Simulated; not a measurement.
# TiO2: lattice vibrations and screening, part 3 of 4

This session takes TiO2 and sets out to find the equilibrium cell, tighten the relaxation for response calculations and get the zone-centre modes.

DFT PBE, scalar-relativistic, plane waves, PAW. Earlier steps stand in the parts before.

## Step 5: Relaxing to 0.001 eV/Å

Response runs need a geometry at rest under their own mesh and occupations; hence this stricter relaxation.

input.yaml reads:

```yaml
crystal:
  lattice:
    - [5.1702312238, 0.0, 0.0]
    - [0.0, 9.2578118715, 0.0]
    - [0.0, 0.0, 5.5034811559]
  atoms:
    - { symbol: Ti, position: [0.1379640871, 0.1289698248, 0.9080593803] }
    - { symbol: Ti, position: [0.6379640871, 0.3710301752, 0.0919406197] }
    - { symbol: Ti, position: [0.8620359129, 0.6289698248, 0.5919406197] }
    - { symbol: Ti, position: [0.3620359129, 0.8710301752, 0.4080593803] }
    - { symbol: Ti, position: [0.8620359129, 0.8710301752, 0.0919406197] }
    - { symbol: Ti, position: [0.3620359129, 0.6289698248, 0.9080593803] }
    - { symbol: Ti, position: [0.1379640871, 0.3710301752, 0.4080593803] }
    - { symbol: Ti, position: [0.6379640871, 0.1289698248, 0.5919406197] }
    - { symbol: O, position: [0.4640834094, 0.2297605179, 0.8917918805] }
    - { symbol: O, position: [0.9640834094, 0.2702394821, 0.1082081195] }
    - { symbol: O, position: [0.5359165906, 0.7297605179, 0.6082081195] }
    - { symbol: O, position: [0.0359165906, 0.7702394821, 0.3917918805] }
    - { symbol: O, position: [0.5359165906, 0.7702394821, 0.1082081195] }
    - { symbol: O, position: [0.0359165906, 0.7297605179, 0.8917918805] }
    - { symbol: O, position: [0.4640834094, 0.2702394821, 0.3917918805] }
    - { symbol: O, position: [0.9640834094, 0.2297605179, 0.6082081195] }
    - { symbol: O, position: [0.8169749953, 0.0101820916, 0.851688876] }
    - { symbol: O, position: [0.3169749953, 0.4898179084, 0.148311124] }
    - { symbol: O, position: [0.1830250047, 0.5101820916, 0.648311124] }
    - { symbol: O, position: [0.6830250047, 0.9898179084, 0.351688876] }
    - { symbol: O, position: [0.1830250047, 0.9898179084, 0.148311124] }
    - { symbol: O, position: [0.6830250047, 0.5101820916, 0.851688876] }
    - { symbol: O, position: [0.8169749953, 0.4898179084, 0.351688876] }
    - { symbol: O, position: [0.3169749953, 0.0101820916, 0.648311124] }
basis:
  ecutwfc: 420
kpoints:
  mp_grid: { grid: [6, 4, 6] }
hamiltonian:
  xc: pbe
scf:
  occupations: { method: fixed }
output:
  forces: true
  stress: true
  eigenvalues: true
relax:
  adjacent_minimum: "off"
  f_tol: 0.001
  max_steps: 60
  cell: { stress_tol: 0.01 }
```

Started as:

```bash
$ dft run input.yaml --threads 8 --pin off --max-ram 22528MiB --backend cpu --events-out ev --progress --plain --runs-dir out
```

Output:

```text
Warning: RAYON_NUM_THREADS=8 ignored (pool sized by the plan → 8); use --threads N
Engine: dft, x86_64-unknown-linux-gnu
Pseudopotentials: kind: paw
Pseudopotential: Ti, paw, valence charge 12, recommended cutoff 420 eV (normal), Ti.paw
Pseudopotential: O, paw, valence charge 6, recommended cutoff 420 eV (normal), O.paw
Functional definition: PBE
  parameter kappa = 0.804
  parameter beta = 0.06672455060314922
  exchange = pbe_x(kappa = kappa, mu = beta*pi^2/3)
  correlation = pbe_c(beta = beta)
Crystal: 24 atoms, lattice volume = 263.424 Å³
Basis set: ecut = 420 eV, 5145 PW (Γ), exchange–correlation on 72×128×80 points (8 copies of the dense FFT grid, shifted against one another)
Bands: 120, of which v1, the nominal top of the filled ones, is band 96 counted from 1 (95 counted from 0)
Symmetry: 8 space group operations
Space group: Pbca (ITA 61), of the structure as read, at distance tolerance 6.4e-5 Å
k-points: 48 of 144
Non-local potential: Ti, projectors of the file, l = 0: 3, l = 1: 2, l = 2: 3, l = 3: 1
Non-local potential: O, projectors of the file, l = 0: 2, l = 1: 2, l = 2: 1
PAW form: soft (Blöchl's): semilocal exchange-correlation on the pseudo side does not see the compensation charge
PAW one-centre angular grid: Ti, 590 points (default); XC on 64 Gauss nodes
PAW one-centre angular grid: O, 110 points (default); XC on 64 Gauss nodes
Initial density: superposition of atomic densities (neutral atoms: chi_scale 0, normalization atom), corrected by the library's trained network
Initial wavefunctions: pseudopotential atomic-orbital guess
Functional: x = pbe(κ = 0.804, μ = 0.2195149727645171), c = pbe(β = 0.06672455060314922)
SCF iter   1: F=—  HF=-29109.638892 eV  |F-HF|=—  |Δ(HF+E_count)|=         —  Δρ=3.61e-3  dr2=1.28e-2  ethr=1.77e-3  ⟨swp⟩=3.0  Hψ=18900  notcnv=0  defer=814
preconditioner: auto → Resta (q_TF=auto, 2.588 Å⁻¹)  ε∞=8.5  [insulator: Δε(μ)=2.374 eV  Ē_g=9.476 eV  n_scr=70 (ndim 8)  ℏωp=25.9 eV  f_vac=0.044  ε∞_Penn≈8.5]
SCF iter   2: F=—  HF=-29109.641996 eV  |F-HF|=—  |Δ(HF+E_count)|=   3.10e-3  Δρ=1.91e-3  dr2=3.30e-3  ethr=6.69e-6  ⟨swp⟩=2.9  Hψ=10930  notcnv=0  defer=1038
SCF iter   3: F=—  HF=-29109.643463 eV  |F-HF|=—  |Δ(HF+E_count)|=   1.47e-3  Δρ=9.50e-4  dr2=1.22e-3  ethr=1.72e-6  ⟨swp⟩=2.0  Hψ=7491  notcnv=0  defer=1038
SCF iter   4: F=—  HF=-29109.643952 eV  |F-HF|=—  |Δ(HF+E_count)|=   4.89e-4  Δρ=1.78e-4  dr2=7.67e-5  ethr=6.36e-7  ⟨swp⟩=2.0  Hψ=7342  notcnv=0  defer=740
SCF iter   5: F=—  HF=-29109.644470 eV  |F-HF|=—  |Δ(HF+E_count)|=   5.18e-4  Δρ=1.10e-4  dr2=2.59e-5  ethr=4.00e-8  ⟨swp⟩=2.0  Hψ=8035  notcnv=0  defer=740
SCF iter   6: F=—  HF=-29109.644476 eV  |F-HF|=—  |Δ(HF+E_count)|=   5.49e-6  Δρ=4.26e-5  dr2=4.61e-6  ethr=1.35e-8  ⟨swp⟩=2.0  Hψ=7148  notcnv=0  defer=740
SCF iter   7: F=—  HF=-29109.644477 eV  |F-HF|=—  |Δ(HF+E_count)|=   1.85e-6  Δρ=1.10e-5  dr2=4.63e-7  ethr=2.40e-9  ⟨swp⟩=2.0  Hψ=7240  notcnv=0  defer=740
SCF iter   8: F=-29109.644478 eV  HF=-29109.644478 eV  |F-HF|=1.22e-8  |Δ(HF+E_count)|=   2.50e-7  Δρ=2.61e-6  dr2=2.64e-8  ethr=5.21e-11  ⟨swp⟩=11.0  Hψ=26248  notcnv=0
SCF 1 converged in 8 iterations: F = -29109.644478 eV  dr2 = 2.64e-8
relax step   1: F+E_penalty+E_count = -29109.64447768 eV  Δ(F+E_penalty+E_count) = +0.000e0 eV  max|allowed force component| = 2.987e-3 eV/Å  Δτ_max = 0.0000 Å  P = +0.003 GPa  Ω = 263.424 Å³  (8 SCF iters, dr2 threshold 1.00e-7 eV, accepted)
[... from here on, the SCF cycles and remarks between the steps are left out ...]
relax step   2: F+E_penalty+E_count = -29109.64445500 eV  Δ(F+E_penalty+E_count) = +2.268e-5 eV  max|allowed force component| = 2.656e-3 eV/Å  Δτ_max = 0.0001 Å  P = +0.001 GPa  Ω = 263.430 Å³  energy of the carried Pulay correction = -2.534e-5 eV  (6 SCF iters, dr2 threshold 5.58e-10 eV, accepted)
relax step   3: F+E_penalty+E_count = -29109.64442385 eV  Δ(F+E_penalty+E_count) = +3.115e-5 eV  max|allowed force component| = 1.652e-3 eV/Å  Δτ_max = 0.0003 Å  P = +0.003 GPa  Ω = 263.439 Å³  energy of the carried Pulay correction = -6.390e-5 eV  (7 SCF iters, dr2 threshold 4.41e-10 eV, accepted)
relax step   4: F+E_penalty+E_count = -29109.64435810 eV  Δ(F+E_penalty+E_count) = +6.575e-5 eV  max|allowed force component| = 1.430e-3 eV/Å  Δτ_max = 0.0010 Å  P = -0.005 GPa  Ω = 263.456 Å³  energy of the carried Pulay correction = -1.390e-4 eV  (7 SCF iters, dr2 threshold 3.65e-10 eV, accepted)
relax step   5: F+E_penalty+E_count = -29109.64438194 eV  Δ(F+E_penalty+E_count) = -2.384e-5 eV  max|allowed force component| = 1.295e-3 eV/Å  Δτ_max = 0.0001 Å  P = +0.002 GPa  Ω = 263.451 Å³  energy of the carried Pulay correction = -1.159e-4 eV  (7 SCF iters, dr2 threshold 1.28e-10 eV, accepted)
relax step   6: F+E_penalty+E_count = -29109.64437938 eV  Δ(F+E_penalty+E_count) = +2.553e-6 eV  max|allowed force component| = 5.837e-5 eV/Å  Δτ_max = 0.0000 Å  P = +0.001 GPa  Ω = 263.451 Å³  energy of the carried Pulay correction = -1.187e-4 eV  (6 SCF iters, dr2 threshold 1.05e-10 eV, accepted)
relax step   7: F+E_penalty+E_count = -29109.64448645 eV  Δ(F+E_penalty+E_count) = -1.071e-4 eV  max|allowed force component| = 5.951e-5 eV/Å  Δτ_max = 0.0000 Å  P = +0.001 GPa  Ω = 263.451 Å³  stress off target by 6.05e-3 GPa  SCF on the basis re-selected at this cell (its energy is not comparable with the rows above)  (5 SCF iters)
basis re-selected at this cell: Δ(F+E_penalty+E_count) = -1.071e-4 eV, ΔP = +0.001 GPa vs the last step (what re-selecting the basis moved, of the pressure what is left beyond the Pulay correction that the steps carried, after the strain that the cell walked since its last selection, with what the two solves' SCF thresholds leave and, on support functions, any second-order correction that the steps lacked; it is no measure of the basis error at this ecutwfc). This SCF's stress stands 6.05e-3 GPa from its target on what of the cell is left free (relax.cell.stress_tol is 1.00e-2 GPa) and its largest allowed force component is 5.95e-5 eV/Å (relax.f_tol is 1.00e-3 eV/Å): within both
SCF converged after 5 iterations
Free energy (F): -29109.644486 eV
Harris-Foulkes:  -29109.644486 eV  (|F-HF|=3.64e-12)
Internal energy: -29109.644486 eV  (E = F + TS)
E sigma→0 (E₀):  -29109.644486 eV
Fermi energy:    7.944793 eV
--- Per-component energies (eV) ---
  E_band       = -1713.197538
  E_kinetic    = 4978.239904
  E_local      = -13158.341113  (includes V_loc(G=0)·N_el)
  E_nonlocal   = 786.733241
  E_hartree    = 5037.444694
  E_xc         = -1968.213767
  E_vxc        = -2492.347078  (∫ρ·V_xc dr)
  E_paw        = -10887.286574  (= ΣΔE_a)
  E_vpaw       = -1902.412132  (= ΣTr[D̂ρ^β])
  E_aug_tail   = 0.040191  (compensation charges beyond the density's cutoff)
  E_ewald      = -13898.261062
  E_smearing   = -0.000000  (= −TS)
  E_closure    = -0.000000  (closes the sum)
  Σ components = -29109.644486   (vs F -29109.644486, Δ=0.00e0)
--- Forces (eV/Å), atoms counted from 1 ---
  atom   1  Ti    -0.00002461    -0.00005951    -0.00002709
  atom   2  Ti    -0.00002461     0.00005951     0.00002709
  atom   3  Ti     0.00002461    -0.00005951     0.00002709
  atom   4  Ti     0.00002461     0.00005951    -0.00002709
  atom   5  Ti     0.00002461     0.00005951     0.00002709
  atom   6  Ti     0.00002461    -0.00005951    -0.00002709
  atom   7  Ti    -0.00002461     0.00005951    -0.00002709
  atom   8  Ti    -0.00002461    -0.00005951     0.00002709
  atom   9  O      0.00001728     0.00003621    -0.00001146
  atom  10  O      0.00001728    -0.00003621     0.00001146
  atom  11  O     -0.00001728     0.00003621     0.00001146
  atom  12  O     -0.00001728    -0.00003621    -0.00001146
  atom  13  O     -0.00001728    -0.00003621     0.00001146
  atom  14  O     -0.00001728     0.00003621    -0.00001146
  atom  15  O      0.00001728    -0.00003621    -0.00001146
  atom  16  O      0.00001728     0.00003621     0.00001146
  atom  17  O      0.00002063    -0.00000622    -0.00001453
  atom  18  O      0.00002063     0.00000622     0.00001453
  atom  19  O     -0.00002063    -0.00000622     0.00001453
  atom  20  O     -0.00002063     0.00000622    -0.00001453
  atom  21  O     -0.00002063     0.00000622     0.00001453
  atom  22  O     -0.00002063    -0.00000622    -0.00001453
  atom  23  O      0.00002063     0.00000622    -0.00001453
  atom  24  O      0.00002063    -0.00000622     0.00001453
  max |Σ_I F_I| component: 4.34e-19 eV/Å
--- Stress (GPa, compression-positive) ---
       -0.005142       0.000000       0.000000
        0.000000       0.006047       0.000000
        0.000000       0.000000       0.003167
  P = ⅓ Tr σ = 0.0014 GPa (0.014 kbar)
--- Band table (eV; the first three rows and the last of 48) ---
  k-point 0: bands = ["-48.5108", "-48.5021", "-48.4884", "-48.4836", "-48.4832", "-48.4797", "-48.4646", "-48.4642", "-24.9455", "-24.9217", "-24.9105", "-24.9007", "-24.8958", "-24.8343", "-24.8299", "-24.7930", "-24.7755", "-24.7536", "-24.7512", "-24.7464", "-24.7348", "-24.7268", "-24.7223", "-24.6983", "-24.6821", "-24.6752", "-24.6750", "-24.6437", "-24.6432", "-24.6422", "-24.6347", "-24.6332", "-9.7350", "-9.0693", "-9.0394", "-8.6966", "-8.4976", "-8.4613", "-8.4332", "-8.4240", "-8.3530", "-8.3425", "-8.2587", "-8.2543", "-8.2302", "-8.1588", "-8.0834", "-8.0036", "3.1893", "3.2230", "3.5062", "3.5933", "3.6892", "3.6944", "3.8055", "3.8512", "3.8699", "4.0866", "4.1243", "4.1417", "4.1914", "4.2272", "4.2577", "4.5192", "4.6058", "4.6120", "4.6973", "4.7419", "4.9800", "5.0187", "5.3639", "5.3910", "5.4862", "5.6173", "5.7464", "5.8958", "5.9126", "5.9426", "6.0006", "6.2876", "6.3311", "6.5371", "6.5867", "6.7286", "6.7783", "6.9555", "7.1862", "7.2178", "7.2284", "7.2578", "7.2908", "7.3556", "7.4901", "7.7214", "7.7596", "7.9448", "10.3405", "10.6457", "10.7976", "10.7998", "10.8679", "10.9045", "10.9800", "11.0367", "11.1556", "11.1901", "11.2280", "11.2771", "11.5285", "11.5451", "11.5600", "11.5762", "11.6779", "11.8200", "11.8981", "11.9310", "11.9378", "11.9900", "12.5090", "12.5448"]
[... 3 lines left out ...]
--- Relaxed structure (6 steps of the walk, 6 accepted, 1 SCFs on fresh bases) ---
  F+E_penalty+E_count = -29109.64448645 eV   max|allowed force component| = 5.951e-5 eV/Å   (the final SCF, on the basis selected at the relaxed cell)
  cell:  # Å, volume = 263.4514 Å³
    - [5.169959675254468, 0.0, 0.0]
    - [0.0, 9.258180731787593, 0.0]
    - [0.0, 0.0, 5.504117266553024]
  atoms:
    - { symbol: Ti, position: [0.13779532720696977, 0.12899059199982463, 0.9082431152031291] }
    - { symbol: Ti, position: [0.6377953272069699, 0.3710094080001754, 0.0917568847968709] }
    - { symbol: Ti, position: [0.8622046727930304, 0.6289905919998247, 0.5917568847968708] }
    - { symbol: Ti, position: [0.36220467279303026, 0.8710094080001756, 0.40824311520312917] }
    - { symbol: Ti, position: [0.8622046727930304, 0.8710094080001756, 0.0917568847968709] }
    - { symbol: Ti, position: [0.36220467279303026, 0.6289905919998247, 0.9082431152031291] }
    - { symbol: Ti, position: [0.13779532720696977, 0.3710094080001754, 0.40824311520312917] }
    - { symbol: Ti, position: [0.6377953272069699, 0.12899059199982463, 0.5917568847968708] }
    - { symbol: O, position: [0.4640311222007631, 0.2297713807190476, 0.8917653771571074] }
    - { symbol: O, position: [0.964031122200763, 0.27022861928095243, 0.10823462284289288] }
    - { symbol: O, position: [0.535968877799237, 0.7297713807190476, 0.6082346228428929] }
    - { symbol: O, position: [0.035968877799237006, 0.7702286192809527, 0.3917653771571072] }
    - { symbol: O, position: [0.535968877799237, 0.7702286192809527, 0.10823462284289288] }
    - { symbol: O, position: [0.035968877799237006, 0.7297713807190476, 0.8917653771571074] }
    - { symbol: O, position: [0.4640311222007631, 0.27022861928095243, 0.3917653771571072] }
    - { symbol: O, position: [0.964031122200763, 0.2297713807190476, 0.6082346228428929] }
    - { symbol: O, position: [0.8169999269007876, 0.010189640101382515, 0.8517022524299644] }
    - { symbol: O, position: [0.3169999269007877, 0.48981035989861765, 0.1482977475700357] }
    - { symbol: O, position: [0.18300007309921232, 0.5101896401013826, 0.6482977475700358] }
    - { symbol: O, position: [0.6830000730992124, 0.9898103598986175, 0.3517022524299643] }
    - { symbol: O, position: [0.18300007309921232, 0.9898103598986175, 0.1482977475700357] }
    - { symbol: O, position: [0.6830000730992124, 0.5101896401013826, 0.8517022524299644] }
    - { symbol: O, position: [0.8169999269007876, 0.48981035989861765, 0.3517022524299643] }
    - { symbol: O, position: [0.3169999269007877, 0.010189640101382515, 0.6482977475700358] }
```

Wall time 96 s (8 threads of Intel Xeon Platinum 8488C (Sapphire Rapids), shared host); peak memory 2.3 GiB.

Relaxation path:

```
step  energy from step 1 (eV/cell)  largest force component (eV/Å)  pressure (GPa)  volume (Å³)
   1                        0.0000                          0.0030            0.00       263.42
   2                        0.0000                          0.0027            0.00       263.43
   3                        0.0001                          0.0017            0.00       263.44
   4                        0.0001                          0.0014           -0.01       263.46
   5                        0.0001                          0.0013            0.00       263.45
   6                        0.0001                          0.0001            0.00       263.45
   7                        0.0000                          0.0001            0.00       263.45
```

Step 1 is the start. Step 7 repeats the geometry before it on a plane-wave basis chosen anew for that cell, so its energy need not be comparable with the rows above.

|  | before | after | change |
| --- | --- | --- | --- |
| a (Å) | 5.170 | 5.170 | 0.0 % |
| b (Å) | 9.258 | 9.258 | 0.0 % |
| c (Å) | 5.503 | 5.504 | 0.0 % |
| volume (Å³/atom) | 10.98 | 10.98 | 0.0 % |
| shortest distance (Å) | 1.861 | 1.860 | 0.0 % |
| space group (0.01 Å) | Pbca | Pbca | same |

The run keeps the 8 symmetry operations of the start, so it could not have lowered the symmetry.

(Part 3 of 4 ends here.)
